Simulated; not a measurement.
# CH₃AlClFO: one molecule under many settings, part 2 of 2

Gaussian basis; the settings change from run to run. The steps go on from the part before.

## (6) SPW92/cc-pVTZ-DK

Set apart from the defaults: atoms shaken by 0.03 Å, relativity set to none.

in.yaml reads:

```yaml
crystal:
  periodic: [false, false, false]
  atoms:
    - {symbol: O, position_ang: [-0.973209, 1.007585, 1.323135]}
    - {symbol: Al, position_ang: [0.137238, -0.042166, 0.700312]}
    - {symbol: F, position_ang: [1.456498, -0.629776, 1.593975]}
    - {symbol: C, position_ang: [-0.115842, -0.572591, -1.121772]}
    - {symbol: Cl, position_ang: [1.122885, 0.691572, -1.612239]}
    - {symbol: H, position_ang: [-0.899894, 1.420279, 2.252897]}
    - {symbol: H, position_ang: [0.404461, -1.577633, -1.504226]}
    - {symbol: H, position_ang: [-0.968107, -0.454398, -1.594234]}
basis:
  gaussian: {orbitals: cc-pVTZ-DK}
hamiltonian: {xc: {name: SPW92}, pseudopotentials: {relativity: none}}
```

Command:

```sh
$ dft run in.yaml --threads 2 --pin off --events-out ev --progress --plain --max-ram 4352MiB
```

Output:

```text
Functional definition: SPW92
  name "SPW92"
  cite "Dirac, Proc. Camb. Phil. Soc. 26, 376 (1930) doi:10.1017/S0305004100016108"
  cite "Slater, Phys. Rev. 81, 385 (1951) doi:10.1103/PhysRev.81.385"
  cite "Perdew & Wang, Phys. Rev. B 45, 13244 (1992) doi:10.1103/PhysRevB.45.13244"
  exchange = slater_x
  correlation = pw_c
1206 factors; their error is unknown
mean field evaluation 1: about -24834.2764 eV, gradient 9.6e1 eV
mean field evaluation 2: about -24765.1618 eV, gradient 1.9e2 eV
mean field evaluation 4: about -24849.9599 eV, gradient 2.3e1 eV
mean field evaluation 8: about -24850.9399 eV, gradient 2.2e-1 eV
mean field evaluation 16: about -24850.9016 eV, gradient 2.6e-4 eV
mean field -24850.90162869 eV, -913.2537903082 hartree, gradient 7.2e-5 eV, S^2 0.000000; 0 other end points of the search recorded, 0 dependent functions left out
reference -24850.90167226 eV, -913.2537919094 hartree; 28, 28 occupied and 172, 172 virtual orbitals, 1206 factors
WARN: the results are in doubt because the basis set is contracted for relativity, which is off
Total energy: -24850.90167226 eV, -913.2537919094 hartree
In doubt: the basis set is contracted for relativity, which is off
```

It took 1.4 s on 2 threads of Arm Neoverse V2, shared host.

## (7) BHLYP/6-31++G**

This run has coordinates scaled by 1.12, a point charge of 1.00 e beside it, D4 dispersion, the search for lower states set to light.

in.yaml reads:

```yaml
crystal:
  periodic: [false, false, false]
  atoms:
    - {symbol: O, position_ang: [-1.076675, 1.173806, 1.507327]}
    - {symbol: Al, position_ang: [0.164822, -0.041045, 0.771781]}
    - {symbol: F, position_ang: [1.560362, -0.706623, 1.780008]}
    - {symbol: C, position_ang: [-0.085381, -0.706630, -1.270538]}
    - {symbol: Cl, position_ang: [1.212589, 0.806929, -1.802555]}
    - {symbol: H, position_ang: [-0.965272, 1.642548, 2.462367]}
    - {symbol: H, position_ang: [0.421565, -1.744954, -1.652808]}
    - {symbol: H, position_ang: [-1.128743, -0.487983, -1.858191]}
basis:
  gaussian: {orbitals: "6-31++G**", point_charges: [{charge: 1.00, position_ang: [5.460, 0.555, 0.240]}]}
hamiltonian: {xc: {name: BHLYP}, dispersion: d4}
scf: {lower_state_search: light}
```

Launched as before.

Output:

```text
Functional definition: BHLYP
  name "BHLYP"
  cite "Becke, J. Chem. Phys. 98, 1372 (1993) doi:10.1063/1.464304"
  cite "Becke, Phys. Rev. A 38, 3098 (1988) doi:10.1103/PhysRevA.38.3098"
  cite "Lee, Yang & Parr, Phys. Rev. B 37, 785 (1988) doi:10.1103/PhysRevB.37.785"
  parameter a = 0.5
  exchange = (1 - a)*b88_x + a*exact_x
  correlation = lyp_c
1312 factors; their error is unknown
mean field evaluation 1: about -24960.6230 eV, gradient 6.2e1 eV
mean field evaluation 2: about -24952.5087 eV, gradient 9.1e1 eV
mean field evaluation 4: about -24967.6650 eV, gradient 4.1e0 eV
mean field evaluation 8: about -24967.6963 eV, gradient 6.9e-2 eV
mean field evaluation 16: about -24968.0549 eV, gradient 1.0e-4 eV
mean field -24968.05494354 eV, -917.5590952196 hartree, gradient 3.6e-5 eV, S^2 0.000000; 0 other end points of the search recorded, 0 dependent functions left out
reference -24968.05517779 eV, -917.5591038281 hartree; 28, 28 occupied and 93, 93 virtual orbitals, 1312 factors
Total energy: -24968.25599921 eV, -917.5664838792 hartree
```

Wall time 2.5 s (2 threads of Arm Neoverse V2, shared host).

## (8) PBE0-DH/cc-pVTZ

Set apart from the defaults: multiplicity 3, coordinates scaled by 0.92.

in.yaml reads:

```yaml
crystal:
  periodic: [false, false, false]
  atoms:
    - {symbol: O, position_ang: [-0.884412, 0.964198, 1.238161]}
    - {symbol: Al, position_ang: [0.135389, -0.033716, 0.633963]}
    - {symbol: F, position_ang: [1.281726, -0.580440, 1.462149]}
    - {symbol: C, position_ang: [-0.070134, -0.580446, -1.043656]}
    - {symbol: Cl, position_ang: [0.996055, 0.662834, -1.480670]}
    - {symbol: H, position_ang: [-0.792902, 1.349236, 2.022658]}
    - {symbol: H, position_ang: [0.346285, -1.433355, -1.357664]}
    - {symbol: H, position_ang: [-0.927182, -0.400843, -1.526372]}
basis:
  gaussian: {orbitals: cc-pVTZ}
magnetization: {spin_polarized: true, initial_magnetization: 2}
hamiltonian: {xc: {name: PBE0-DH}}
```

Same command.

Output:

```text
Functional definition: PBE0-DH
  name "PBE0-DH"
  cite "Brémond & Adamo, J. Chem. Phys. 135, 024106 (2011) doi:10.1063/1.3604569"
  cite "Perdew, Burke & Ernzerhof, Phys. Rev. Lett. 77, 3865 (1996) doi:10.1103/PhysRevLett.77.3865"
  parameter a = 1/2
  parameter c = 1/8
  exchange = (1 - a)*pbe_x + a*exact_x
  correlation = (1 - c)*pbe_c + c*(mp2_os + mp2_ss)
1181 factors; integrals over basis functions are off by at most 8.7e-4 eV
mean field evaluation 1: about -24940.4179 eV, gradient 5.1e1 eV
mean field evaluation 2: about -24940.5866 eV, gradient 5.2e1 eV
mean field evaluation 4: about -24949.5762 eV, gradient 9.8e0 eV
mean field evaluation 8: about -24950.1729 eV, gradient 6.8e-1 eV
mean field evaluation 16: about -24950.2044 eV, gradient 1.0e-2 eV
mean field evaluation 32: about -24940.9326 eV, gradient 4.0e1 eV
mean field -24950.20437786 eV, -916.9030990305 hartree, gradient 8.3e-6 eV, S^2 2.010667; 1 other end points of the search recorded, 0 dependent functions left out
13 core orbitals not correlated: weight in the atoms' cores, before any rotation towards them, 0.999 or more for the frozen orbitals, at most 0.000 for the correlated occupied ones
reference -24950.20440248 eV, -916.9030999353 hartree; 16, 14 occupied and 171, 173 virtual orbitals, 1181 factors
second order -30.41102991 eV of doubles, -0.00000000 eV of singles
Total energy: -24954.00578122 eV, -917.0427980272 hartree
```

Wall time 16 s (2 threads of Arm Neoverse V2, shared host); peak memory 0.72 GiB.

⟨S²⟩ 2.011.

## (9) wB97X/def2-mTZVPP

Set apart from the defaults: multiplicity 3, atoms shaken by 0.15 Å, a point charge of -1.00 e beside it.

in.yaml reads:

```yaml
crystal:
  periodic: [false, false, false]
  atoms:
    - {symbol: O, position_ang: [-0.908886, 1.184204, 1.378805]}
    - {symbol: Al, position_ang: [0.128621, -0.168067, 0.741218]}
    - {symbol: F, position_ang: [1.188396, -0.563281, 1.532087]}
    - {symbol: C, position_ang: [-0.118607, -0.975252, -1.099494]}
    - {symbol: Cl, position_ang: [1.001305, 0.574421, -1.841734]}
    - {symbol: H, position_ang: [-0.834915, 1.549877, 1.913500]}
    - {symbol: H, position_ang: [0.270653, -1.795044, -1.337817]}
    - {symbol: H, position_ang: [-1.029554, -0.346178, -1.544606]}
basis:
  gaussian: {orbitals: def2-mTZVPP, point_charges: [{charge: -1.00, position_ang: [5.894, -0.198, -0.017]}]}
magnetization: {spin_polarized: true, initial_magnetization: 2}
hamiltonian: {xc: {name: wB97X}}
output: {forces: true}
```

Launched as before.

Output:

```text
Functional definition: wB97X
  name "wB97X"
  cite "Chai & Head-Gordon, J. Chem. Phys. 128, 084106 (2008) doi:10.1063/1.2834918"
  cite "Becke, J. Chem. Phys. 107, 8554 (1997) doi:10.1063/1.475007"
  parameter omega = 0.3/bohr
  parameter cx = 0.157706
  parameter cx1 = 0.726479
  parameter cx2 = 1.04760
  parameter cx3 = -5.70635
  parameter cx4 = 13.2794
  parameter css1 = -4.33879
  parameter css2 = 18.2308
  parameter css3 = -31.7430
  parameter css4 = 17.2901
  parameter cos1 = 2.37031
  parameter cos2 = -11.3995
  parameter cos3 = 6.58405
  parameter cos4 = -3.78132
  # The coefficients of nought are those of the uniform gas.
  exchange = spin_sum(e_x_unif_sr(omega)*poly(b97_u_x, 1 - cx, cx1, cx2, cx3, cx4)) + cx*exact_x_sr(omega)
      + exact_x_lr(omega)
  correlation = spin_sum(e_c_pw_same_spin*poly(b97_u_same, 1, css1, css2, css3, css4))
      + integral(e_c_pw_opposite_spin*poly(b97_u_opposite, 1, cos1, cos2, cos3, cos4))
1157 factors; their error is unknown
296 factors; integrals over basis functions are off by at most 1.1e-5 eV
mean field evaluation 1: about -24952.4232 eV, gradient 5.3e1 eV
mean field evaluation 2: about -24951.3004 eV, gradient 5.7e1 eV
mean field evaluation 4: about -24960.9647 eV, gradient 2.2e0 eV
mean field evaluation 8: about -24960.9955 eV, gradient 1.7e-1 eV
mean field evaluation 16: about -24961.0656 eV, gradient 2.2e-2 eV
mean field evaluation 32: about -24961.0658 eV, gradient 2.4e-5 eV
mean field -24961.06576387 eV, -917.3022476043 hartree, gradient 2.4e-5 eV, S^2 2.014284; 4 other end points of the search recorded, 0 dependent functions left out
the calculation of the forces begins
reference -24961.06573471 eV, -917.3022465326 hartree; 29, 27 occupied and 102, 104 virtual orbitals, 1157 factors
Total energy: -24961.06573471 eV, -917.3022465326 hartree
Atom 0 at    -0.908886     1.184204     1.378805 Å, force    -5.099500   -32.462627   -45.780348 eV/Å
Atom 1 at     0.128621    -0.168067     0.741218 Å, force   -14.449505     7.139097    -9.831847 eV/Å
Atom 2 at     1.188396    -0.563281     1.532087 Å, force    13.461908    -5.409134    10.147596 eV/Å
Atom 3 at    -0.118607    -0.975252    -1.099494 Å, force    -6.957157     7.140497     2.971277 eV/Å
Atom 4 at     1.001305     0.574421    -1.841734 Å, force     2.181490     2.510111    -1.082622 eV/Å
Atom 5 at    -0.834915     1.549877     1.913500 Å, force     6.270895    30.352676    44.534235 eV/Å
Atom 6 at     0.270653    -1.795044    -1.337817 Å, force     3.018255    -7.077923    -2.162758 eV/Å
Atom 7 at    -1.029554    -0.346178    -1.544606 Å, force     1.591612    -2.183654     1.195998 eV/Å
Dipole moment:     0.115007    -0.285035     0.101398 e Å
```

It took 33 s on 2 threads of Arm Neoverse V2, shared host; peak memory 0.79 GiB.

Largest force 56.353 eV/Å, dipole 1.55 D, ⟨S²⟩ 2.014.

## (10) The runs in one table

```tsv
level	charge	multiplicity	geometry	functions	energy (eV)	time
B97M-V/aug-pcseg-2	0	1	shaken	307	-24969.772	28 s
B97/aug-cc-pVTZ	0	1	scaled	307	-24965.072	23 s
LC-wPBE/aug-cc-pVDZ	0	1	scaled, point charge	150	-24958.227	14 s
r2SCAN0/6-31G*	0	1	shaken	89	-24966.523	6.5 s
SPW92/cc-pVTZ-DK	0	1	shaken	200	-24850.902	1.4 s
BHLYP/6-31++G**	0	1	scaled, point charge	121	-24968.256	2.5 s
PBE0-DH/cc-pVTZ	0	3	scaled	200	-24954.006	16 s
wB97X/def2-mTZVPP	0	3	shaken, point charge	131	-24961.066	33 s
```

## (11) Summary of results

The summary covers parts 1 to 2.

| quantity | value |
| --- | --- |
| runs | 8 |
| quickest | SPW92/cc-pVTZ-DK, 1.4 s |
| slowest | wB97X/def2-mTZVPP, 33 s |

What this shows: The runs differ in state or geometry as well as level, so their energies can't be set against each other. wB97X/def2-mTZVPP took 23 times as long as SPW92/cc-pVTZ-DK. The jobs differ in tasks and options as well as level.
